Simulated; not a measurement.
**InSe (R3m): optical spectrum from a Python script**

Where does InSe (R3m) absorb light? Aim: an optical spectrum, for InSe (R3m), run from a script.

The COD entry's cell or inner coordinates are ideal or old and differ from later refinements, so a difference from it is no clean test against experiment.

Computed with the Python package of the program. Level of theory: DFT r2SCAN, plane waves, PAW.

**What was measured.**

From “The Interaction of Hydrogen with the van der Waals Crystal γ-InSe”, 2020, pmc:7321205, for a bulk crystal of InSe at 10 K: band gap 1.34 ± 0.002 eV (an exciton energy, a little under the gap).

The runs below are set against these values where they give the same quantity.

**1. Starting point**

The structure is trigonal, space group R3m (No. 160). The conventional cell has a = 4.000 Å, b = 4.000 Å, c = 25.320 Å, α = 90.00°, β = 90.00°, γ = 120.00°. In (site symmetry 3m) is surrounded by 3 Se at 2.64 Å and 1 In at 2.82 Å. In (site symmetry 3m) is surrounded by 3 Se at 2.63 Å and 1 In at 2.82 Å. Se (site symmetry 3m) has 3 In at 2.64 Å as nearest neighbours. Se (site symmetry 3m) has 3 In at 2.63 Å as nearest neighbours.

The script holds or builds the structure itself.

**2. The script**

File run_optics.py:

```python
'''Dielectric function of InSe against photon energy.'''

import dft as az
from ase import Atoms
import matplotlib.pyplot as plt
import numpy as np

atoms = Atoms(
    ['In', 'In', 'Se', 'Se'],
    scaled_positions=[
        (0.0, 0.0, 0.0),
        (0.1114, 0.1114, 0.1114),
        (0.6165, 0.6165, 0.6165),
        (0.8281, 0.8281, 0.8281),
    ],
    cell=[
        (2.0, 1.154701, 8.44),
        (-2.0, 1.154701, 8.44),
        (0.0, -2.309401, 8.44),
    ],
    pbc=True,
)
inse = az.Crystal.from_ase(atoms)

job = (
    inse.calculation()
    .functional('r2scan')
    .kpoints(6)
    .occupations('Fixed')
    .optics(energy_step=0.05, nscf_kmesh=(8, 8, 8), broadening_width=0.3, spectra_wanted_up_to=8)
)
result = job.run(threads=1, pin='off')
spectra = result.optics()
energy, filling = np.asarray(spectra.photon_energy_ev), spectra.band_filling
gapped = filling.kind == 'insulating'
eps1 = np.asarray(filling.eps1 if gapped else filling.eps1_interband)[:3].mean(axis=0)
eps2 = np.asarray(filling.eps2 if gapped else filling.eps2_interband)[:3].mean(axis=0)
print('filling:', filling.kind, '- valid up to', round(spectra.valid_up_to_ev, 2), 'eV,', spectra.n_bands, 'bands')
top = min(10, spectra.valid_up_to_ev)
# mean of xx, yy and zz; between bands only where the bands are partly filled
shown = energy <= top
plt.figure(figsize=(4.8, 3.2))
plt.plot(energy[shown], eps1[shown], label='eps1')
plt.plot(energy[shown], eps2[shown], label='eps2')
plt.xlabel('photon energy (eV)')
plt.legend()
plt.tight_layout()
plt.savefig('optics.png', dpi=100)
peak = int(np.argmax(np.where(shown & (energy > 0.3), eps2, 0)))
print(f'strongest absorption at {energy[peak]:.2f} eV, eps2 = {eps2[peak]:.2f}')
if gapped:
    print('eps_inf, bands beyond those summed included:', np.round(filling.eps_inf[:3], 3))
print('f-sum electrons:', np.round(filling.get('f_sum_n_eff'), 3))
```

**3. The input behind the calls**

The engine receives this input:

```yaml
crystal:
  lattice:
    - [2.0, 1.154701, 8.44]
    - [-2.0, 1.154701, 8.44]
    - [0.0, -2.309401, 8.44]
  atoms:
    - { symbol: In, position: [0.0, 0.0, 0.0] }
    - { symbol: In, position: [0.1114, 0.1114, 0.1114] }
    - { symbol: Se, position: [0.6165, 0.6165, 0.6165] }
    - { symbol: Se, position: [0.8281, 0.8281, 0.8280999999999998] }
kpoints:
  mp_grid:
    grid: [6, 6, 6]
hamiltonian:
  xc: r2scan
scf:
  occupations:
    method: fixed
output:
  optics:
    de: 0.05
    sigma: 0.3
    nscf_kmesh:
      grid: [8, 8, 8]
    bands:
      spectra_wanted_up_to: 8.0
```

**4. The run**

Started as:

```
> python run_optics.py
```

The log of the run:

```text
DeckWarning: basis.ecutwfc = 500 eV, auto-derived from the records' recommended cutoffs: set by In (their level for a meta-GGA)
filling: insulating - valid up to 13.97 eV, 51 bands
strongest absorption at 4.35 eV, eps2 = 12.04
eps_inf, bands beyond those summed included: [7.604 7.604 9.026]
f-sum electrons: [22.024 22.024 21.879]
```

(Warnings from the package without file and line.)

It took 14 min on 1 thread of Arm Neoverse V1, shared host; peak memory 1.7 GiB.

**5. What the engine kept of the run**

From the engine's report, whether the script printed it or not:

```csv
item,value
SCF cycles in all,10
k-points solved,32
plane waves,2965
bands,35
valence electrons,58
free energy (eV),-22182.58816
Fermi level (eV),7.050
"lowest empty less highest filled level on the mesh, by band count (eV)",0.867
```

**6. Summary of results**

| quantity | value |
| --- | --- |
| free energy | -22182.5882 eV (-5545.6470 eV/atom) |
| gap on the mesh | 0.87 eV |
| strongest absorption at | 4.35 eV |
| spectrum valid up to | 13.97 eV |

The spectrum is that of independent particles, from transitions between bands: no excitons. The bands solved make it valid up to 13.97 eV only. On the mesh the gap is 0.87 eV; the true edges may lie between its points. A measured gap of InSe is 1.34 eV (an exciton energy, a little under the gap; 10 K; “The Interaction of Hydrogen with the van der Waals Crystal γ-InSe”, 2020, pmc:7321205); the calculated 0.87 eV misses it by -35.3 %. 2 values of this kind are on record (1.25 to 1.34 eV); this one was drawn at random, those with a stated uncertainty first. Semilocal functionals underestimate gaps, which is the main cause of such a shortfall; excitons and temperature, left out, lower measured gaps and so can't explain it. Caveats:
- Of the deposited cell: the entry's cell lengths or inner coordinates differ somewhat from later room-temperature determinations.
- Averages over directions belong to no single polarisation, least of all in layered crystals.
- Independent-particle spectra on Kohn-Sham bands hold no excitons.
